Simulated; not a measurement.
# C6H17GeN: one molecule under many settings, part 2 of 2

Gaussian basis; the settings change from run to run. Earlier steps stand in the parts before.

### Step 6. SPW92/6-31G

Set apart from the defaults: atoms shaken by 0.15 Å, a grid of angular degree 11, the search for lower states set to off.

Contents of in.yaml:

```yaml
crystal:
  periodic: [false, false, false]
  atoms:
    - {symbol: C, position_ang: [-0.550314, -3.002993, 0.239035]}
    - {symbol: C, position_ang: [-0.238539, -1.691184, -0.560460]}
    - {symbol: Ge, position_ang: [-0.603208, -0.013357, -0.257689]}
    - {symbol: C, position_ang: [-1.018666, 1.221689, -1.679857]}
    - {symbol: C, position_ang: [0.473849, 1.239091, -2.292552]}
    - {symbol: N, position_ang: [0.537325, 0.662306, 1.086226]}
    - {symbol: C, position_ang: [-0.097086, 1.969101, 1.465054]}
    - {symbol: C, position_ang: [0.777909, -0.093401, 2.090931]}
    - {symbol: H, position_ang: [-1.449000, -3.310505, -0.142724]}
    - {symbol: H, position_ang: [-0.291018, -2.732806, 1.353854]}
    - {symbol: H, position_ang: [-0.449259, -3.986528, -0.121176]}
    - {symbol: H, position_ang: [-0.133226, -2.176463, -1.557512]}
    - {symbol: H, position_ang: [0.987641, -1.535530, -0.574377]}
    - {symbol: H, position_ang: [-2.621230, -0.196387, 0.261051]}
    - {symbol: H, position_ang: [-1.380675, 2.284356, -1.436400]}
    - {symbol: H, position_ang: [-1.189687, 0.742632, -2.228107]}
    - {symbol: H, position_ang: [1.310331, 1.878629, -1.455350]}
    - {symbol: H, position_ang: [1.182544, 0.339838, -2.615495]}
    - {symbol: H, position_ang: [0.792697, 2.094523, -3.192198]}
    - {symbol: H, position_ang: [-0.811896, 1.926823, 2.117267]}
    - {symbol: H, position_ang: [1.183018, 2.597208, 1.777794]}
    - {symbol: H, position_ang: [-0.108013, 2.473551, 0.562663]}
    - {symbol: H, position_ang: [1.317207, -0.894886, 1.850275]}
    - {symbol: H, position_ang: [0.307485, -0.110460, 2.943495]}
    - {symbol: H, position_ang: [1.789985, 0.498063, 2.323100]}
basis:
  gaussian: {orbitals: 6-31G, final_grid: {core_spheres: 5, valence_spheres: 4, degree: 11}}
hamiltonian: {xc: {name: SPW92}}
scf: {lower_state_search: off}
```

Launch:

```
dft run in.yaml --threads 4 --pin off --events-out ev --progress --plain --max-ram 66560MiB --backend cpu
```

Standard output:

```text
Functional definition: SPW92
  name "SPW92"
  cite "Dirac, Proc. Camb. Phil. Soc. 26, 376 (1930) doi:10.1017/S0305004100016108"
  cite "Slater, Phys. Rev. 81, 385 (1951) doi:10.1103/PhysRev.81.385"
  cite "Perdew & Wang, Phys. Rev. B 45, 13244 (1992) doi:10.1103/PhysRevB.45.13244"
  exchange = slater_x
  correlation = pw_c
these checks for a lower state are left out or cut short: stability, starts, cluster_reference, orbital_swaps, neighbouring_geometries, increment
1688 factors; integrals over basis functions are off by at most 2.9e-4 eV
mean field evaluation 1: about -64292.1706 eV, gradient 1.1e2 eV
mean field evaluation 2: about -64227.5366 eV, gradient 1.8e2 eV
mean field evaluation 4: about -64319.8614 eV, gradient 1.4e1 eV
mean field evaluation 8: about -64320.3679 eV, gradient 4.8e-1 eV
mean field evaluation 16: about -64320.3826 eV, gradient 1.5e-3 eV
mean field -64320.38259046 eV, -2363.7304622781 hartree, gradient 3.4e-6 eV, S^2 0.000000; 0 other end points of the search recorded, 0 dependent functions left out
reference -64320.38263358 eV, -2363.7304638629 hartree; 46, 46 occupied and 80, 80 virtual orbitals, 1688 factors
Total energy: -64320.38263358 eV, -2363.7304638629 hartree
Checks for a lower state left out: stability, starts, cluster_reference, orbital_swaps, neighbouring_geometries, increment
```

It took 2.3 s on 4 threads, shared host.

### Step 7. B3LYP/def2-SVP

This run has multiplicity 3, finite nuclei, D3(BJ) dispersion.

Contents of in.yaml:

```yaml
crystal:
  periodic: [false, false, false]
  atoms:
    - {symbol: C, position_ang: [-0.644944, -2.950046, 0.181699]}
    - {symbol: C, position_ang: [-0.070539, -1.822933, -0.666575]}
    - {symbol: Ge, position_ang: [-0.720715, -0.033985, -0.193820]}
    - {symbol: C, position_ang: [-0.738498, 1.171105, -1.737368]}
    - {symbol: C, position_ang: [0.647647, 1.397846, -2.325730]}
    - {symbol: N, position_ang: [0.447473, 0.699953, 1.043611]}
    - {symbol: C, position_ang: [0.136847, 2.030370, 1.505457]}
    - {symbol: C, position_ang: [0.915712, -0.144892, 2.113528]}
    - {symbol: H, position_ang: [-1.734910, -2.984550, 0.111088]}
    - {symbol: H, position_ang: [-0.397572, -2.830457, 1.239486]}
    - {symbol: H, position_ang: [-0.263545, -3.925112, -0.134585]}
    - {symbol: H, position_ang: [-0.316161, -1.981567, -1.721425]}
    - {symbol: H, position_ang: [1.021829, -1.802963, -0.608414]}
    - {symbol: H, position_ang: [-2.156347, -0.151041, 0.403367]}
    - {symbol: H, position_ang: [-1.194763, 2.118514, -1.436744]}
    - {symbol: H, position_ang: [-1.413228, 0.734132, -2.480362]}
    - {symbol: H, position_ang: [1.330432, 1.813068, -1.580956]}
    - {symbol: H, position_ang: [1.089916, 0.462527, -2.679647]}
    - {symbol: H, position_ang: [0.617467, 2.086029, -3.175167]}
    - {symbol: H, position_ang: [-0.667187, 2.057402, 2.261693]}
    - {symbol: H, position_ang: [1.023920, 2.490009, 1.959880]}
    - {symbol: H, position_ang: [-0.168453, 2.668153, 0.672279]}
    - {symbol: H, position_ang: [1.206941, -1.126138, 1.733166]}
    - {symbol: H, position_ang: [0.171271, -0.298695, 2.914718]}
    - {symbol: H, position_ang: [1.804007, 0.298969, 2.581220]}
basis:
  gaussian: {orbitals: def2-SVP, nuclear_model: gaussian}
magnetization: {spin_polarized: true, initial_magnetization: 2}
hamiltonian: {xc: {name: B3LYP}, dispersion: d3bj}
```

Same command.

Standard output:

```text
Functional definition: B3LYP
  name "B3LYP"
  cite "Stephens, Devlin, Chabalowski & Frisch, J. Phys. Chem. 98, 11623 (1994) doi:10.1021/j100096a001"
  cite "Becke, Phys. Rev. A 38, 3098 (1988) doi:10.1103/PhysRevA.38.3098"
  cite "Lee, Yang & Parr, Phys. Rev. B 37, 785 (1988) doi:10.1103/PhysRevB.37.785"
  cite "Vosko, Wilk & Nusair, Can. J. Phys. 58, 1200 (1980) doi:10.1139/p80-159"
  parameter a0 = 0.2
  parameter ax = 0.72
  parameter ac = 0.81
  exchange = (1 - a0 - ax)*slater_x + ax*b88_x + a0*exact_x
  correlation = (1 - ac)*vwn_rpa_c + ac*lyp_c
2211 factors; integrals over basis functions are off by at most 1.6e-3 eV
mean field evaluation 1: about -64470.7073 eV, gradient 6.1e1 eV
mean field evaluation 2: about -64455.7402 eV, gradient 8.0e1 eV
mean field evaluation 4: about -64489.8295 eV, gradient 6.8e0 eV
mean field evaluation 8: about -64490.3973 eV, gradient 9.3e-1 eV
mean field evaluation 16: about -64490.4083 eV, gradient 6.8e-3 eV
mean field evaluation 32: about -64490.2650 eV, gradient 1.2e0 eV
mean field -64490.40830083 eV, -2369.9787918869 hartree, gradient 3.5e-5 eV, S^2 2.005171; 7 other end points of the search recorded, 0 dependent functions left out
reference -64490.40864960 eV, -2369.9788047039 hartree; 47, 45 occupied and 168, 170 virtual orbitals, 2211 factors
Total energy: -64491.49919990 eV, -2370.0188816882 hartree
```

It took 30 s on 4 threads, shared host.

⟨S²⟩ 2.005.

### Step 8. PBE/def2-mTZVP

This run has D4 dispersion, high accuracy.

Edit in.yaml of step 7 so:

```diff
@@ -29,4 +29,4 @@
 basis:
-  gaussian: {orbitals: def2-SVP, nuclear_model: gaussian}
-magnetization: {spin_polarized: true, initial_magnetization: 2}
-hamiltonian: {xc: {name: B3LYP}, dispersion: d3bj}
+  gaussian: {orbitals: def2-mTZVP}
+hamiltonian: {xc: {name: PBE}, dispersion: d4}
+accuracy: high
```

Same command.

Standard output:

```text
Functional definition: PBE
  name "PBE"
  cite "Perdew, Burke & Ernzerhof, Phys. Rev. Lett. 77, 3865 (1996) doi:10.1103/PhysRevLett.77.3865"
  parent pbe
  parameter kappa = 0.804
  parameter beta = 0.06672455060314922
  exchange = pbe_x(kappa = kappa, mu = beta*pi^2/3)
  correlation = pbe_c(beta = beta)
4815 factors; integrals over basis functions are off by at most 4.1e-8 eV
mean field evaluation 1: about -64455.0185 eV, gradient 1.3e2 eV
mean field evaluation 2: about -64361.6899 eV, gradient 2.2e2 eV
mean field evaluation 4: about -64488.9527 eV, gradient 2.4e1 eV
mean field evaluation 8: about -64490.1043 eV, gradient 5.4e-1 eV
mean field evaluation 16: about -64490.0849 eV, gradient 2.0e-4 eV
mean field -64490.08485942 eV, -2369.9669056340 hartree, gradient 2.5e-8 eV, S^2 0.000000; 0 other end points of the search recorded, 0 dependent functions left out
reference -64490.08486533 eV, -2369.9669058512 hartree; 46, 46 occupied and 174, 174 virtual orbitals, 4815 factors
Total energy: -64490.71066785 eV, -2369.9899036698 hartree
```

It took 21 s on 4 threads, shared host; peak memory 1.5 GiB.

### Step 9. RPA/pcseg-2

Set apart from the defaults: atoms shaken by 0.15 Å, a point charge of 2.00 e beside it, correlated electrons set to all.

Contents of in.yaml:

```yaml
crystal:
  periodic: [false, false, false]
  atoms:
    - {symbol: C, position_ang: [-0.524598, -2.794059, -0.001409]}
    - {symbol: C, position_ang: [0.280232, -1.760036, -0.776798]}
    - {symbol: Ge, position_ang: [-0.640182, 0.127558, -0.122357]}
    - {symbol: C, position_ang: [-0.673740, 1.220019, -1.531024]}
    - {symbol: C, position_ang: [0.638606, 1.276748, -2.511909]}
    - {symbol: N, position_ang: [0.566717, 0.695258, 0.891187]}
    - {symbol: C, position_ang: [0.167250, 2.033876, 1.451611]}
    - {symbol: C, position_ang: [0.717419, -0.156122, 2.177016]}
    - {symbol: H, position_ang: [-1.584317, -3.085875, 0.292120]}
    - {symbol: H, position_ang: [-0.487665, -2.867968, 0.896418]}
    - {symbol: H, position_ang: [-0.316294, -3.962452, 0.045697]}
    - {symbol: H, position_ang: [-0.293124, -2.182602, -1.806377]}
    - {symbol: H, position_ang: [0.952080, -1.995795, -0.518300]}
    - {symbol: H, position_ang: [-2.226614, -0.134135, 0.664874]}
    - {symbol: H, position_ang: [-1.305722, 1.974347, -1.351905]}
    - {symbol: H, position_ang: [-1.290962, 0.593434, -2.692137]}
    - {symbol: H, position_ang: [1.288460, 1.806757, -1.735933]}
    - {symbol: H, position_ang: [0.921989, 0.555532, -2.844048]}
    - {symbol: H, position_ang: [0.558038, 1.893638, -3.242049]}
    - {symbol: H, position_ang: [-0.632528, 2.078589, 2.161676]}
    - {symbol: H, position_ang: [1.083906, 2.510432, 2.031008]}
    - {symbol: H, position_ang: [-0.138613, 3.022349, 0.842778]}
    - {symbol: H, position_ang: [1.269738, -1.018223, 1.578905]}
    - {symbol: H, position_ang: [0.307450, -0.530624, 2.813568]}
    - {symbol: H, position_ang: [1.931335, 0.222157, 2.515419]}
basis:
  gaussian: {orbitals: pcseg-2, point_charges: [{charge: 2.00, position_ang: [5.157, -0.992, -0.384]}]}
hamiltonian: {xc: {name: HF}}
correlation: {method: rpa, electrons: all}
```

Launch:

```
dft run in.yaml --threads 4 --pin off --events-out ev --progress --plain --max-ram 66560MiB --backend cuda --devices 0, --max-vram 37GiB
```

Standard output:

```text
Functional definition: HF
  name "HF"
  cite "Fock, Z. Phys. 61, 126 (1930) doi:10.1007/BF01340294"
  parent pbe
  exchange = exact_x
  correlation = 0
2819 factors; integrals over basis functions are off by at most 1.1e-3 eV
mean field evaluation 1: about -64380.4889 eV, gradient 6.0e1 eV
mean field evaluation 2: about -64381.0750 eV, gradient 6.1e1 eV
mean field evaluation 4: about -64391.0401 eV, gradient 6.8e0 eV
mean field evaluation 8: about -64391.2229 eV, gradient 6.3e-1 eV
mean field evaluation 16: about -64391.2250 eV, gradient 1.3e-6 eV
mean field -64391.22501132 eV, -2366.3338732260 hartree, gradient 1.3e-6 eV, S^2 0.000000; 0 other end points of the search recorded, 0 dependent functions left out
reference -64391.22501132 eV, -2366.3338732260 hartree; 46, 46 occupied and 445, 445 virtual orbitals, 2819 factors
Total energy: -64444.54014800 eV, -2368.2931683606 hartree
```

Run time: 12 s. Hardware: 1 × H100 (card shared with other runs) with 4 threads, shared host; peak host memory 2.5 GiB.

### Step 10. r2SCAN50/pcseg-2

Set apart from the defaults: charge -1, multiplicity 2, atoms shaken by 0.03 Å, a point charge of 2.00 e beside it, D4 dispersion.

Contents of in.yaml:

```yaml
crystal:
  periodic: [false, false, false]
  atoms:
    - {symbol: C, position_ang: [-0.590054, -2.946173, 0.150797]}
    - {symbol: C, position_ang: [-0.030145, -1.823929, -0.663305]}
    - {symbol: Ge, position_ang: [-0.707735, -0.095346, -0.224984]}
    - {symbol: C, position_ang: [-0.724261, 1.221799, -1.774739]}
    - {symbol: C, position_ang: [0.649841, 1.370886, -2.286514]}
    - {symbol: N, position_ang: [0.444596, 0.709357, 1.020623]}
    - {symbol: C, position_ang: [0.142991, 2.008861, 1.518177]}
    - {symbol: C, position_ang: [0.851875, -0.168245, 2.119532]}
    - {symbol: H, position_ang: [-1.757745, -3.016494, 0.068883]}
    - {symbol: H, position_ang: [-0.361133, -2.813407, 1.225128]}
    - {symbol: H, position_ang: [-0.292567, -3.850088, -0.117037]}
    - {symbol: H, position_ang: [-0.298285, -1.979973, -1.718461]}
    - {symbol: H, position_ang: [1.014395, -1.764990, -0.607247]}
    - {symbol: H, position_ang: [-2.201154, -0.181441, 0.413733]}
    - {symbol: H, position_ang: [-1.171434, 2.070419, -1.446779]}
    - {symbol: H, position_ang: [-1.472411, 0.714115, -2.499128]}
    - {symbol: H, position_ang: [1.304558, 1.810098, -1.606715]}
    - {symbol: H, position_ang: [1.091989, 0.484587, -2.692509]}
    - {symbol: H, position_ang: [0.670709, 2.103241, -3.211246]}
    - {symbol: H, position_ang: [-0.657668, 2.042299, 2.233735]}
    - {symbol: H, position_ang: [1.044118, 2.499010, 1.924469]}
    - {symbol: H, position_ang: [-0.187087, 2.646084, 0.659022]}
    - {symbol: H, position_ang: [1.182084, -1.137389, 1.754783]}
    - {symbol: H, position_ang: [0.189329, -0.332658, 2.896008]}
    - {symbol: H, position_ang: [1.793130, 0.270499, 2.588004]}
basis:
  gaussian: {orbitals: pcseg-2, point_charges: [{charge: 2.00, position_ang: [5.931, -0.015, -0.740]}]}
total_charge: -1
magnetization: {spin_polarized: true, initial_magnetization: 1}
hamiltonian: {xc: {name: r2SCAN50}, dispersion: d4}
output: {forces: true}
```

Launched as before.

Standard output:

```text
Functional definition: r2SCAN50
  name "r2SCAN50"
  cite "Bursch, Neugebauer, Ehlert & Grimme, J. Chem. Phys. 156, 134105 (2022) doi:10.1063/5.0086040"
  cite "Furness, Kaplan, Ning, Perdew & Sun, J. Phys. Chem. Lett. 11, 8208 (2020) doi:10.1021/acs.jpclett.0c02405"
  cite "Furness, Kaplan, Ning, Perdew & Sun, J. Phys. Chem. Lett. 11, 9248 (2020) doi:10.1021/acs.jpclett.0c03077"
  parent r2scan
  parameter a = 0.5
  parameter k0 = 0.174
  parameter k1 = 0.065
  parameter a1 = 4.9479
  exchange = (1 - a)*r2scan_x(k0 = k0, k1 = k1, a1 = a1) + a*exact_x
  correlation = r2scan_c
2608 factors; their error is unknown
mean field evaluation 1: about -64495.4984 eV, gradient 4.8e1 eV
mean field evaluation 2: about -64497.4596 eV, gradient 4.5e1 eV
mean field evaluation 4: about -64506.9632 eV, gradient 3.0e0 eV
mean field evaluation 8: about -64507.0197 eV, gradient 8.9e-2 eV
mean field evaluation 16: about -64507.5076 eV, gradient 6.0e-3 eV
mean field -64507.50757039 eV, -2370.6071784528 hartree, gradient 6.9e-5 eV, S^2 0.750420; 2 other end points of the search recorded, 0 dependent functions left out
the calculation of the forces begins
reference -64507.50758736 eV, -2370.6071790763 hartree; 47, 46 occupied and 444, 445 virtual orbitals, 2608 factors
Total energy: -64507.75512272 eV, -2370.6162758329 hartree
Atom 0 at    -0.590054    -2.946173     0.150797 Å, force    -3.868837     3.327863     2.220447 eV/Å
Atom 1 at    -0.030145    -1.823929    -0.663305 Å, force    -1.189969    -0.415307    -0.921836 eV/Å
Atom 2 at    -0.707735    -0.095346    -0.224984 Å, force    -0.658901     1.942240     0.407801 eV/Å
Atom 3 at    -0.724261     1.221799    -1.774739 Å, force    -1.020152    -4.936538    -0.457183 eV/Å
Atom 4 at     0.649841     1.370886    -2.286514 Å, force    -0.410942     2.061591    -3.808621 eV/Å
Atom 5 at     0.444596     0.709357     1.020623 Å, force    -0.248803    -1.536123     0.980061 eV/Å
Atom 6 at     0.142991     2.008861     1.518177 Å, force     0.059125     1.074227    -1.799460 eV/Å
Atom 7 at     0.851875    -0.168245     2.119532 Å, force     3.126269     1.137997    -1.683817 eV/Å
Atom 8 at    -1.757745    -3.016494     0.068883 Å, force     2.290248     0.430954     0.253011 eV/Å
Atom 9 at    -0.361133    -2.813407     1.225128 Å, force    -0.232993    -0.162635    -0.703596 eV/Å
Atom 10 at    -0.292567    -3.850088    -0.117037 Å, force     1.689330    -3.818429    -1.303255 eV/Å
Atom 11 at    -0.298285    -1.979973    -1.718461 Å, force     0.276463     0.124359     0.369087 eV/Å
Atom 12 at     1.014395    -1.764990    -0.607247 Å, force     1.853633     0.207724    -0.179951 eV/Å
Atom 13 at    -2.201154    -0.181441     0.413733 Å, force     1.024112    -0.011129    -0.484033 eV/Å
Atom 14 at    -1.171434     2.070419    -1.446779 Å, force    -1.090458     2.513672     0.820270 eV/Å
Atom 15 at    -1.472411     0.714115    -2.499128 Å, force     1.527720     1.069575     0.981396 eV/Å
Atom 16 at     1.304558     1.810098    -1.606715 Å, force     1.337649     0.060799     1.228047 eV/Å
Atom 17 at     1.091989     0.484587    -2.692509 Å, force     0.319818    -0.554646     0.365901 eV/Å
Atom 18 at     0.670709     2.103241    -3.211246 Å, force    -0.137462    -1.247987     1.700465 eV/Å
Atom 19 at    -0.657668     2.042299     2.233735 Å, force    -0.230392    -0.012351     0.571044 eV/Å
Atom 20 at     1.044118     2.499010     1.924469 Å, force    -0.432838    -0.315836    -0.009487 eV/Å
Atom 21 at    -0.187087     2.646084     0.659022 Å, force     0.353634    -0.475989     0.820409 eV/Å
Atom 22 at     1.182084    -1.137389     1.754783 Å, force    -0.020003     0.138443    -0.207588 eV/Å
Atom 23 at     0.189329    -0.332658     2.896008 Å, force    -1.762193    -0.021280     1.418927 eV/Å
Atom 24 at     1.793130     0.270499     2.588004 Å, force    -1.010433    -0.506495    -0.663199 eV/Å
Dipole moment:    -2.562132     0.065676     0.411822 e Å
```

It took 13 s on 1 × H100 (card shared with other runs) with 4 threads, shared host; peak host memory 1.4 GiB.

Largest force 5.565 eV/Å, ⟨S²⟩ 0.750.

### Step 11. The runs in one table

```csv
level,charge,multiplicity,geometry,functions,energy (eV),time
BHLYP/6-31G*,0,1,scaled,174,-64489.413,5.5 s
B3LYP/pcseg-2,0,1,"shaken, point charge",491,-64509.804,15 s
PBE/cc-pVDZ,0,1,scaled,210,-64486.034,4.8 s
PBE/cc-pVTZ,0,1,relaxed,491,-64491.714,22 s
SPW92/6-31G,0,1,shaken,126,-64320.383,2.3 s
B3LYP/def2-SVP,0,3,relaxed,215,-64491.499,30 s
PBE/def2-mTZVP,0,1,relaxed,220,-64490.711,21 s
RPA/pcseg-2,0,1,"shaken, point charge",491,-64444.540,12 s
r2SCAN50/pcseg-2,-1,2,"shaken, point charge",491,-64507.755,13 s
```

### Step 12. Results

What follows sums up all 2 parts.

```
                                         quantity                 value
                                             runs                     9
                                         quickest    SPW92/6-31G, 2.3 s
                                          slowest  B3LYP/def2-SVP, 30 s
spread of total energies, same state and geometry                1.0 eV
```

B3LYP/def2-SVP took 13 times as long as SPW92/6-31G. The jobs differ in tasks and options as well as level. 

Hardware used for the timed runs behind this: 4 threads (processor not recorded), plus one NVIDIA H100 GPU for 4 of the runs. Some GPUs were shared, and the program was a development build.
